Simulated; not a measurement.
**C₂H₄FNSi (singlet): relaxing a cheap start**

Aim: relax a generated start of C₂H₄FNSi (singlet) and see which bonds hold.

Computed with an electronic-structure code, Gaussian basis. Level: RKS PBE0/def2-SVP.

**1. Where the work starts**

9 atoms, charge 0, spin multiplicity 1.

Atoms are counted from 1 here; the program's logs count them from 0.

Bond lengths: C1–Si2 1.840 Å, C1–H6 1.025 Å, C1–H7 1.124 Å, C1–H8 1.112 Å, Si2–F3 1.587 Å, Si2–C4 1.880 Å, Si2–H9 1.533 Å, C4–N5 1.168 Å. Angles: Si2–C1–H6 114.3°, Si2–C1–H7 108.2°, Si2–C1–H8 108.8°, H6–C1–H7 108.1°, H6–C1–H8 111.4°, H7–C1–H8 105.6°, C1–Si2–F3 105.3°, C1–Si2–C4 116.1°, C1–Si2–H9 109.0°, F3–Si2–C4 107.4°, F3–Si2–H9 108.6°, C4–Si2–H9 110.0°, Si2–C4–N5 172.7°.

As a file:

```tsv
atom	x (Å)	y (Å)	z (Å)
C1	-0.6766	-1.0723	-0.1173
Si2	0.6138	0.1642	0.3223
F3	1.9550	-0.3829	-0.3251
C4	0.3454	1.9073	-0.3281
N5	0.0336	2.9561	-0.7366
H6	-0.4968	-2.0155	0.2401
H7	-1.6580	-0.7209	0.3034
H8	-0.8086	-1.0743	-1.2213
H9	0.7807	0.1921	1.8455
```

The start is a generated structure. Sticks and bond lists go by distance. 

**2. Relaxation**

File in.yaml:

```yaml
crystal:
  periodic: [false, false, false]
  atoms:
    - {symbol: C, position_ang: [-0.676600, -1.072300, -0.117300]}
    - {symbol: Si, position_ang: [0.613800, 0.164200, 0.322300]}
    - {symbol: F, position_ang: [1.955000, -0.382900, -0.325100]}
    - {symbol: C, position_ang: [0.345400, 1.907300, -0.328100]}
    - {symbol: N, position_ang: [0.033600, 2.956100, -0.736600]}
    - {symbol: H, position_ang: [-0.496800, -2.015500, 0.240100]}
    - {symbol: H, position_ang: [-1.658000, -0.720900, 0.303400]}
    - {symbol: H, position_ang: [-0.808600, -1.074300, -1.221300]}
    - {symbol: H, position_ang: [0.780700, 0.192100, 1.845500]}
basis:
  gaussian: {orbitals: def2-SVP}
hamiltonian: {xc: pbe0}
relax: {f_tol: 0.01, max_steps: 150}
```

Run with:

```console
dft run in.yaml --threads 1 --pin off --events-out ev --progress --plain --max-ram 24576MiB --backend cuda --devices 0, --max-vram 18GiB
```

Log:

```text
Functional definition: PBE0
  name "PBE0"
  cite "Adamo & Barone, J. Chem. Phys. 110, 6158 (1999) doi:10.1063/1.478522"
  cite "Perdew, Burke & Ernzerhof, Phys. Rev. Lett. 77, 3865 (1996) doi:10.1103/PhysRevLett.77.3865"
  parent pbe
  parameter a = 0.25
  parameter kappa = 0.804
  parameter beta = 0.06672455060314922
  exchange = (1 - a)*pbe_x(kappa = kappa, mu = beta*pi^2/3) + a*exact_x
  correlation = pbe_c(beta = beta)
1014 factors; integrals over basis functions are off by at most 3.9e-4 eV
mean field evaluation 1: about -14200.4138 eV, gradient 5.6e1 eV
mean field evaluation 2: about -14193.0046 eV, gradient 8.0e1 eV
mean field evaluation 4: about -14207.2184 eV, gradient 3.1e0 eV
mean field evaluation 8: about -14207.2663 eV, gradient 4.2e-1 eV
mean field evaluation 16: about -14207.2666 eV, gradient 7.8e-5 eV
mean field -14207.26664966 eV, -522.1074193438 hartree, gradient 7.8e-5 eV, S^2 0.000000; 0 other end points of the search recorded, 0 dependent functions left out
the calculation of the forces begins
reference -14207.26667318 eV, -522.1074202080 hartree; 23, 23 occupied and 71, 71 virtual orbitals, 1014 factors
relax step   1: F+E_penalty+E_count = -14207.26664966 eV  Δ(F+E_penalty+E_count) = +0.000e0 eV  max|allowed force component| = 3.750e0 eV/Å  Δτ_max = 0.0000 Å  (25 SCF iters, accepted)
these checks for a lower state are left out or cut short: starts, cluster_reference, orbital_swaps, neighbouring_geometries, increment
1014 factors; integrals over basis functions are off by at most 3.8e-4 eV
mean field -14207.52087043 eV, -522.1167617846 hartree, gradient 1.9e-5 eV, S^2 0.000000; 0 other end points of the search recorded, 0 dependent functions left out
the calculation of the forces begins
reference -14207.52089408 eV, -522.1167626540 hartree; 23, 23 occupied and 71, 71 virtual orbitals, 1014 factors
relax step   2: F+E_penalty+E_count = -14207.52087043 eV  Δ(F+E_penalty+E_count) = -2.542e-1 eV  max|allowed force component| = 8.924e-1 eV/Å  Δτ_max = 0.1181 Å  (30 SCF iters, accepted)
these checks for a lower state are left out or cut short: starts, cluster_reference, orbital_swaps, neighbouring_geometries, increment
1014 factors; integrals over basis functions are off by at most 3.7e-4 eV
mean field -14207.54413452 eV, -522.1176167241 hartree, gradient 1.8e-5 eV, S^2 0.000000; 0 other end points of the search recorded, 0 dependent functions left out
the calculation of the forces begins
reference -14207.54415808 eV, -522.1176175901 hartree; 23, 23 occupied and 71, 71 virtual orbitals, 1014 factors
relax step   3: F+E_penalty+E_count = -14207.54413452 eV  Δ(F+E_penalty+E_count) = -2.326e-2 eV  max|allowed force component| = 2.047e-1 eV/Å  Δτ_max = 0.0299 Å  (32 SCF iters, accepted)
these checks for a lower state are left out or cut short: starts, cluster_reference, orbital_swaps, neighbouring_geometries, increment
1014 factors; integrals over basis functions are off by at most 3.7e-4 eV
mean field evaluation 32: about -14207.5176 eV, gradient 2.8e-3 eV
mean field -14207.54606413 eV, -522.1176876363 hartree, gradient 1.8e-5 eV, S^2 0.000000; 0 other end points of the search recorded, 0 dependent functions left out
the calculation of the forces begins
reference -14207.54608767 eV, -522.1176885014 hartree; 23, 23 occupied and 71, 71 virtual orbitals, 1014 factors
relax step   4: F+E_penalty+E_count = -14207.54606413 eV  Δ(F+E_penalty+E_count) = -1.930e-3 eV  max|allowed force component| = 7.382e-2 eV/Å  Δτ_max = 0.0081 Å  (32 SCF iters, accepted)
these checks for a lower state are left out or cut short: starts, cluster_reference, orbital_swaps, neighbouring_geometries, increment
1014 factors; integrals over basis functions are off by at most 3.7e-4 eV
mean field -14207.54779020 eV, -522.1177510679 hartree, gradient 2.0e-5 eV, S^2 0.000000; 0 other end points of the search recorded, 0 dependent functions left out
the calculation of the forces begins
reference -14207.54781373 eV, -522.1177519328 hartree; 23, 23 occupied and 71, 71 virtual orbitals, 1014 factors
relax step   5: F+E_penalty+E_count = -14207.54779020 eV  Δ(F+E_penalty+E_count) = -1.726e-3 eV  max|allowed force component| = 7.880e-2 eV/Å  Δτ_max = 0.0453 Å  (31 SCF iters, accepted)
these checks for a lower state are left out or cut short: starts, cluster_reference, orbital_swaps, neighbouring_geometries, increment
1014 factors; integrals over basis functions are off by at most 3.7e-4 eV
mean field -14207.54793588 eV, -522.1177564217 hartree, gradient 1.2e-5 eV, S^2 0.000000; 0 other end points of the search recorded, 0 dependent functions left out
the calculation of the forces begins
reference -14207.54795941 eV, -522.1177572865 hartree; 23, 23 occupied and 71, 71 virtual orbitals, 1014 factors
relax step   6: F+E_penalty+E_count = -14207.54793588 eV  Δ(F+E_penalty+E_count) = -1.457e-4 eV  max|allowed force component| = 1.249e-2 eV/Å  Δτ_max = 0.0067 Å  (25 SCF iters, accepted)
these checks for a lower state are left out or cut short: starts, cluster_reference, orbital_swaps, neighbouring_geometries, increment
1014 factors; integrals over basis functions are off by at most 3.7e-4 eV
mean field -14207.54794801 eV, -522.1177568674 hartree, gradient 2.2e-5 eV, S^2 0.000000; 0 other end points of the search recorded, 0 dependent functions left out
the calculation of the forces begins
reference -14207.54797154 eV, -522.1177577321 hartree; 23, 23 occupied and 71, 71 virtual orbitals, 1014 factors
relax step   7: F+E_penalty+E_count = -14207.54794801 eV  Δ(F+E_penalty+E_count) = -1.213e-5 eV  max|allowed force component| = 2.347e-3 eV/Å  Δτ_max = 0.0021 Å  (24 SCF iters, accepted)
1014 factors; integrals over basis functions are off by at most 3.7e-4 eV
mean field evaluation 64: about -14207.5192 eV, gradient 3.7e-1 eV
mean field -14207.54794801 eV, -522.1177568674 hartree, gradient 2.2e-5 eV, S^2 0.000000; 1 other end points of the search recorded, 0 dependent functions left out
the calculation of the forces begins
reference -14207.54797154 eV, -522.1177577321 hartree; 23, 23 occupied and 71, 71 virtual orbitals, 1014 factors
Total energy: -14207.54797154 eV, -522.1177577321 hartree
Atom 0 at    -0.723213    -1.021657    -0.138856 Å, force    -0.000559    -0.001641    -0.000715 eV/Å
Atom 1 at     0.638808     0.125732     0.359271 Å, force     0.002347     0.000970    -0.001026 eV/Å
Atom 2 at     2.043177    -0.335718    -0.305994 Å, force    -0.000405     0.000199     0.000122 eV/Å
Atom 3 at     0.284057     1.826961    -0.309063 Å, force     0.000098    -0.001165    -0.000412 eV/Å
Atom 4 at     0.031560     2.881351    -0.720100 Å, force    -0.000461     0.001609    -0.000163 eV/Å
Atom 5 at    -0.524837    -2.040118     0.228528 Å, force    -0.000396    -0.000027     0.000143 eV/Å
Atom 6 at    -1.682905    -0.682359     0.281389 Å, force     0.000347     0.000596     0.000338 eV/Å
Atom 7 at    -0.817826    -1.056637    -1.234617 Å, force    -0.000240     0.000001     0.000280 eV/Å
Atom 8 at     0.839679     0.256246     1.822343 Å, force    -0.000730    -0.000543     0.001433 eV/Å
Dipole moment:    -0.266626    -0.658016     0.293530 e Å
```

Wall time 24 s (1 × NVIDIA H100 80GB HBM3 with 1 thread of AMD EPYC 7R13 (Zen 3), shared host); peak host memory 0.79 GiB.

Relaxation path:

```tsv
step	energy from step 1 (eV)	largest force component (eV/Å)
1	0.0000	3.7501
2	-0.2542	0.8924
3	-0.2775	0.2047
4	-0.2794	0.0738
5	-0.2811	0.0788
6	-0.2813	0.0125
7	-0.2813	0.0023
```

Bonds that changed most:

```tsv
bond	before (Å)	after (Å)	change (Å)
C1–H6	1.025	1.101	+0.076
Si2–H9	1.533	1.483	-0.050
Si2–F3	1.587	1.621	+0.034
C1–H7	1.124	1.101	-0.023
Si2–C4	1.880	1.862	-0.018
C1–H8	1.112	1.100	-0.011
C1–Si2	1.840	1.849	+0.009
C4–N5	1.168	1.160	-0.008
```

Mulliken charges at the end point, from the report:

```tsv
atom	value (e)
C1	-0.38
Si2	0.79
F3	-0.33
C4	-0.27
N5	-0.05
H6	0.10
H7	0.10
H8	0.10
H9	-0.07
```

At the end: Bond lengths: C1–Si2 1.849 Å, C1–H6 1.101 Å, C1–H7 1.101 Å, C1–H8 1.100 Å, Si2–F3 1.621 Å, Si2–C4 1.862 Å, Si2–H9 1.483 Å, C4–N5 1.160 Å. Angles: Si2–C1–H6 110.6°, Si2–C1–H7 110.4°, Si2–C1–H8 110.6°, H6–C1–H7 108.3°, H6–C1–H8 108.6°, H7–C1–H8 108.4°, C1–Si2–F3 110.5°, C1–Si2–C4 109.3°, C1–Si2–H9 114.8°, F3–Si2–C4 106.1°, F3–Si2–H9 108.2°, C4–Si2–H9 107.4°, Si2–C4–N5 178.4°.

**3. What came out**

| quantity | value |
| --- | --- |
| steps | 7 |
| energy gained | 0.281 eV |
| shift from the start (rms) | 0.073 Å |
| total energy | -14207.5480 eV |
| dipole moment | 3.69 D |

The bonds of the start are those of the end. C1–H6 went from 1.025 to 1.101 Å. No vibrations were run, so this is a stationary point, not a proven minimum, and this spin need not be the ground state's.
